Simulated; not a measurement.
**The iron atom (quintet): density functionals in def2-QZVPP**

Aim: run the iron atom (quintet) with a set of functionals in one basis and compare levels, spin and time.

Computed with an electronic-structure code, Gaussian basis. Level: def2-QZVPP, all electrons in the functionals, frozen cores in the correlation of double hybrids and RPA.

Plan: SPW92, PBE, BLYP, revPBE, r2SCAN, B97M-V, PBE0, B3LYP, r2SCANh, r2SCAN0, BHLYP, CAM-B3LYP, wB97X-V, wB97M-V, HSE06, B2PLYP, PBE-QIDH.

## (1) The atom

A free atom, in its lowest state of this spin that the program finds.

1 atom, charge 0, spin multiplicity 5.

No dispersion term is added; B97M-V, wB97X-V, wB97M-V hold VV10 nonlocal correlation. B3LYP takes the VWN-RPA correlation. HSE06 is the plane-wave form.

## (2) SPW92 (unrestricted)

Contents of in.yaml:

```yaml
crystal:
  periodic: [false, false, false]
  atoms:
    - {symbol: Fe, position_ang: [0.000000, 0.000000, 0.000000]}
basis:
  gaussian: {orbitals: "def2-QZVPP.json"}
magnetization: {spin_polarized: true, initial_magnetization: 4}
hamiltonian: {xc: {name: SPW92}}
```

Run with:

```
$ dft run in.yaml --threads 1 --pin off --events-out ev --progress --plain --max-ram 2611MiB
```

Log:

```text
Functional definition: SPW92
  name "SPW92"
  cite "Dirac, Proc. Camb. Phil. Soc. 26, 376 (1930) doi:10.1017/S0305004100016108"
  cite "Slater, Phys. Rev. 81, 385 (1951) doi:10.1103/PhysRev.81.385"
  cite "Perdew & Wang, Phys. Rev. B 45, 13244 (1992) doi:10.1103/PhysRevB.45.13244"
  exchange = slater_x
  correlation = pw_c
527 factors; their error is unknown
mean field evaluation 1: about -34311.5343 eV, gradient 5.6e1 eV
mean field evaluation 2: about -33992.8449 eV, gradient 2.2e2 eV
mean field evaluation 4: about -34317.8051 eV, gradient 1.9e1 eV
mean field evaluation 8: about -34318.4793 eV, gradient 1.5e1 eV
mean field evaluation 16: about -34319.3564 eV, gradient 9.9e-2 eV
mean field evaluation 32: about -34318.5440 eV, gradient 1.7e0 eV
mean field evaluation 64: about -34319.3564 eV, gradient 4.7e-3 eV
mean field evaluation 96: about -34319.3556 eV, gradient 3.0e-6 eV
mean field evaluation 128: about -34319.3556 eV, gradient 9.5e-3 eV
mean field evaluation 160: about -34319.3564 eV, gradient 2.2e-4 eV
mean field -34319.35638462 eV, -1261.2130846396 hartree, gradient 1.1e-6 eV, S^2 6.008321; 6 other end points of the search recorded, 0 dependent functions left out
reference -34319.35641273 eV, -1261.2130856726 hartree; 15, 11 occupied and 85, 89 virtual orbitals, 527 factors
Total energy: -34319.35641273 eV, -1261.2130856726 hartree
```

Wall time 10 s (1 thread of Intel Xeon, shared host).

From the report: ⟨S²⟩ of the determinant 6.008 (pure quintet: 6.00).

## (3) PBE (unrestricted)

in.yaml, as its differences from that of step 2:

```diff
@@ -7,2 +7,3 @@
 magnetization: {spin_polarized: true, initial_magnetization: 4}
-hamiltonian: {xc: {name: SPW92}}
+hamiltonian: {xc: {name: PBE}}
+output: {orbitals: {seedname: orbitals}}
```

Launched as before.

Log (excerpt; [...] marks lines left out):

```text
Functional definition: PBE
  name "PBE"
  cite "Perdew, Burke & Ernzerhof, Phys. Rev. Lett. 77, 3865 (1996) doi:10.1103/PhysRevLett.77.3865"
  parent pbe
[...]
527 factors; their error is unknown
[...]
mean field -34380.17411862 eV, -1263.4480951402 hartree, gradient 2.6e-6 eV, S^2 6.008269; 15 other end points of the search recorded, 0 dependent functions left out
reference -34380.17414761 eV, -1263.4480962057 hartree; 15, 11 occupied and 85, 89 virtual orbitals, 527 factors
Total energy: -34380.17414761 eV, -1263.4480962057 hartree
```

Run time: 33 s. Hardware: 1 thread of Intel Xeon, shared host.

From the report: ⟨S²⟩ of the determinant 6.008 (pure quintet: 6.00).

## (4) BLYP (unrestricted)

in.yaml, as its differences from that of step 3:

```diff
@@ -7,3 +7,2 @@
 magnetization: {spin_polarized: true, initial_magnetization: 4}
-hamiltonian: {xc: {name: PBE}}
-output: {orbitals: {seedname: orbitals}}
+hamiltonian: {xc: {name: BLYP}}
```

Launched as before.

Log (excerpt; [...] marks lines left out):

```text
Functional definition: BLYP
  name "BLYP"
  cite "Becke, Phys. Rev. A 38, 3098 (1988) doi:10.1103/PhysRevA.38.3098"
  cite "Lee, Yang & Parr, Phys. Rev. B 37, 785 (1988) doi:10.1103/PhysRevB.37.785"
[...]
527 factors; their error is unknown
[...]
mean field -34388.57699101 eV, -1263.7568950049 hartree, gradient 2.1e-6 eV, S^2 6.008166; 10 other end points of the search recorded, 0 dependent functions left out
reference -34388.57718976 eV, -1263.7569023090 hartree; 15, 11 occupied and 85, 89 virtual orbitals, 527 factors
Total energy: -34388.57718976 eV, -1263.7569023090 hartree
```

Wall time 38 s (1 thread of Intel Xeon, shared host).

From the report: ⟨S²⟩ of the determinant 6.008 (pure quintet: 6.00).

## (5) revPBE (unrestricted)

in.yaml, as its differences from that of step 4:

```diff
@@ -7,2 +7,2 @@
 magnetization: {spin_polarized: true, initial_magnetization: 4}
-hamiltonian: {xc: {name: BLYP}}
+hamiltonian: {xc: {name: revPBE}}
```

The command is unchanged.

Log (excerpt; [...] marks lines left out):

```text
Functional definition: revPBE
  name "revPBE"
  cite "Zhang & Yang, Phys. Rev. Lett. 80, 890 (1998) doi:10.1103/PhysRevLett.80.890"
  cite "Perdew, Burke & Ernzerhof, Phys. Rev. Lett. 77, 3865 (1996) doi:10.1103/PhysRevLett.77.3865"
[...]
527 factors; their error is unknown
[...]
mean field -34384.05918317 eV, -1263.5908686292 hartree, gradient 5.6e-6 eV, S^2 6.008660; 15 other end points of the search recorded, 0 dependent functions left out
reference -34384.05921908 eV, -1263.5908699488 hartree; 15, 11 occupied and 85, 89 virtual orbitals, 527 factors
Total energy: -34384.05921908 eV, -1263.5908699488 hartree
```

Wall time 31 s (1 thread of Intel Xeon, shared host).

From the report: ⟨S²⟩ of the determinant 6.009 (pure quintet: 6.00).

## (6) r2SCAN (unrestricted)

in.yaml, as its differences from that of step 5:

```diff
@@ -7,2 +7,2 @@
 magnetization: {spin_polarized: true, initial_magnetization: 4}
-hamiltonian: {xc: {name: revPBE}}
+hamiltonian: {xc: {name: r2SCAN}}
```

Launched as before.

Log (excerpt; [...] marks lines left out):

```text
Functional definition: r2SCAN
  name "r2SCAN"
  cite "Furness, Kaplan, Ning, Perdew & Sun, J. Phys. Chem. Lett. 11, 8208 (2020) doi:10.1021/acs.jpclett.0c02405"
  cite "Furness, Kaplan, Ning, Perdew & Sun, J. Phys. Chem. Lett. 11, 9248 (2020) doi:10.1021/acs.jpclett.0c03077"
  parent r2scan
[...]
527 factors; their error is unknown
[...]
mean field -34386.04293672 eV, -1263.6637702275 hartree, gradient 1.9e-5 eV, S^2 6.016871; 12 other end points of the search recorded, 0 dependent functions left out
reference -34386.04295668 eV, -1263.6637709608 hartree; 15, 11 occupied and 85, 89 virtual orbitals, 527 factors
Total energy: -34386.04295668 eV, -1263.6637709608 hartree
```

It took 34 s on 1 thread of Intel Xeon, shared host.

From the report: ⟨S²⟩ of the determinant 6.017 (pure quintet: 6.00).

## (7) B97M-V (unrestricted)

in.yaml, as its differences from that of step 6:

```diff
@@ -7,2 +7,2 @@
 magnetization: {spin_polarized: true, initial_magnetization: 4}
-hamiltonian: {xc: {name: r2SCAN}}
+hamiltonian: {xc: {name: B97M-V}}
```

Same command.

Log (excerpt; [...] marks lines left out):

```text
Functional definition: B97M-V
  name "B97M-V"
  cite "Mardirossian & Head-Gordon, J. Chem. Phys. 142, 074111 (2015) doi:10.1063/1.4907719"
  cite "Becke, J. Chem. Phys. 107, 8554 (1997) doi:10.1063/1.475007"
  cite "Vydrov & Van Voorhis, J. Chem. Phys. 133, 244103 (2010) doi:10.1063/1.3521275"
  # Of w^i u^j: cxij and so on, Table III.
[...]
  gx(w, u) = cx00 + cx01*u + cx02*u^2 + (cx10 + cx11*u)*w
  gss(w, u) = css00 + css02*u^2 + css10*w + (css32*w^3 + css42*w^4)*u^2
  gos(w, u) = cos00 + cos01*u + cos03*u^3 + cos10*w + cos32*w^3*u^2
[...]
      + integral(e_c_pw_mod_opposite_spin*gos(b97_w_opposite, b97_u_opposite)) + vv10(b, c)
527 factors; their error is unknown
[...]
mean field -34378.99320393 eV, -1263.4046973259 hartree, gradient 7.4e-6 eV, S^2 6.009784; 9 other end points of the search recorded, 0 dependent functions left out
reference -34378.99324682 eV, -1263.4046989021 hartree; 15, 11 occupied and 85, 89 virtual orbitals, 527 factors
Total energy: -34378.99324682 eV, -1263.4046989021 hartree
```

Wall time 62 s (1 thread of Intel Xeon, shared host); peak memory 0.26 GiB.

From the report: ⟨S²⟩ of the determinant 6.010 (pure quintet: 6.00).

## (8) PBE0 (unrestricted)

in.yaml, as its differences from that of step 7:

```diff
@@ -7,2 +7,3 @@
 magnetization: {spin_polarized: true, initial_magnetization: 4}
-hamiltonian: {xc: {name: B97M-V}}
+hamiltonian: {xc: {name: PBE0}}
+output: {orbitals: {seedname: orbitals}}
```

Same command.

Log:

```text
Functional definition: PBE0
  name "PBE0"
  cite "Adamo & Barone, J. Chem. Phys. 110, 6158 (1999) doi:10.1063/1.478522"
  cite "Perdew, Burke & Ernzerhof, Phys. Rev. Lett. 77, 3865 (1996) doi:10.1103/PhysRevLett.77.3865"
  parent pbe
  parameter a = 0.25
  parameter kappa = 0.804
  parameter beta = 0.06672455060314922
  exchange = (1 - a)*pbe_x(kappa = kappa, mu = beta*pi^2/3) + a*exact_x
  correlation = pbe_c(beta = beta)
634 factors; their error is unknown
mean field evaluation 1: about -34373.8775 eV, gradient 5.1e1 eV
mean field evaluation 2: about -34152.4251 eV, gradient 2.1e2 eV
mean field evaluation 4: about -34379.3140 eV, gradient 9.8e0 eV
mean field evaluation 8: about -34379.7876 eV, gradient 3.1e0 eV
mean field evaluation 16: about -34380.5060 eV, gradient 2.7e-1 eV
mean field evaluation 32: about -34380.5347 eV, gradient 3.8e-1 eV
mean field -34380.58450785 eV, -1263.4631766663 hartree, gradient 3.6e-6 eV, S^2 6.010545; 4 other end points of the search recorded, 0 dependent functions left out
reference -34380.58452982 eV, -1263.4631774738 hartree; 15, 11 occupied and 85, 89 virtual orbitals, 634 factors
Total energy: -34380.58452982 eV, -1263.4631774738 hartree
```

It took 9.5 s on 1 thread of Intel Xeon, shared host.

From the report: ⟨S²⟩ of the determinant 6.011 (pure quintet: 6.00).

## (9) B3LYP (unrestricted)

in.yaml, as its differences from that of step 8:

```diff
@@ -7,3 +7,2 @@
 magnetization: {spin_polarized: true, initial_magnetization: 4}
-hamiltonian: {xc: {name: PBE0}}
-output: {orbitals: {seedname: orbitals}}
+hamiltonian: {xc: {name: B3LYP}}
```

Launched as before.

Log (excerpt; [...] marks lines left out):

```text
Functional definition: B3LYP
  name "B3LYP"
  cite "Stephens, Devlin, Chabalowski & Frisch, J. Phys. Chem. 98, 11623 (1994) doi:10.1021/j100096a001"
  cite "Becke, Phys. Rev. A 38, 3098 (1988) doi:10.1103/PhysRevA.38.3098"
  cite "Lee, Yang & Parr, Phys. Rev. B 37, 785 (1988) doi:10.1103/PhysRevB.37.785"
  cite "Vosko, Wilk & Nusair, Can. J. Phys. 58, 1200 (1980) doi:10.1139/p80-159"
[...]
600 factors; their error is unknown
[...]
mean field -34387.74014821 eV, -1263.7261415992 hartree, gradient 5.7e-7 eV, S^2 6.009328; 5 other end points of the search recorded, 0 dependent functions left out
reference -34387.74029789 eV, -1263.7261471001 hartree; 15, 11 occupied and 85, 89 virtual orbitals, 600 factors
Total energy: -34387.74029789 eV, -1263.7261471001 hartree
```

Wall time 18 s (1 thread of Intel Xeon, shared host).

From the report: ⟨S²⟩ of the determinant 6.009 (pure quintet: 6.00).

## (10) r2SCANh (unrestricted)

in.yaml, as its differences from that of step 9:

```diff
@@ -7,2 +7,2 @@
 magnetization: {spin_polarized: true, initial_magnetization: 4}
-hamiltonian: {xc: {name: B3LYP}}
+hamiltonian: {xc: {name: r2SCANh}}
```

Launched as before.

Log (excerpt; [...] marks lines left out):

```text
Functional definition: r2SCANh
  name "r2SCANh"
  cite "Bursch, Neugebauer, Ehlert & Grimme, J. Chem. Phys. 156, 134105 (2022) doi:10.1063/5.0086040"
  cite "Furness, Kaplan, Ning, Perdew & Sun, J. Phys. Chem. Lett. 11, 8208 (2020) doi:10.1021/acs.jpclett.0c02405"
  cite "Furness, Kaplan, Ning, Perdew & Sun, J. Phys. Chem. Lett. 11, 9248 (2020) doi:10.1021/acs.jpclett.0c03077"
  parent r2scan
[...]
542 factors; their error is unknown
[...]
mean field -34385.68665618 eV, -1263.6506771590 hartree, gradient 6.7e-6 eV, S^2 6.020403; 4 other end points of the search recorded, 0 dependent functions left out
reference -34385.68667435 eV, -1263.6506778269 hartree; 15, 11 occupied and 85, 89 virtual orbitals, 542 factors
Total energy: -34385.68667435 eV, -1263.6506778269 hartree
```

Wall time 8 s (1 thread of Intel Xeon, shared host).

From the report: ⟨S²⟩ of the determinant 6.020 (pure quintet: 6.00).

(Continued in part 2 of 2.)
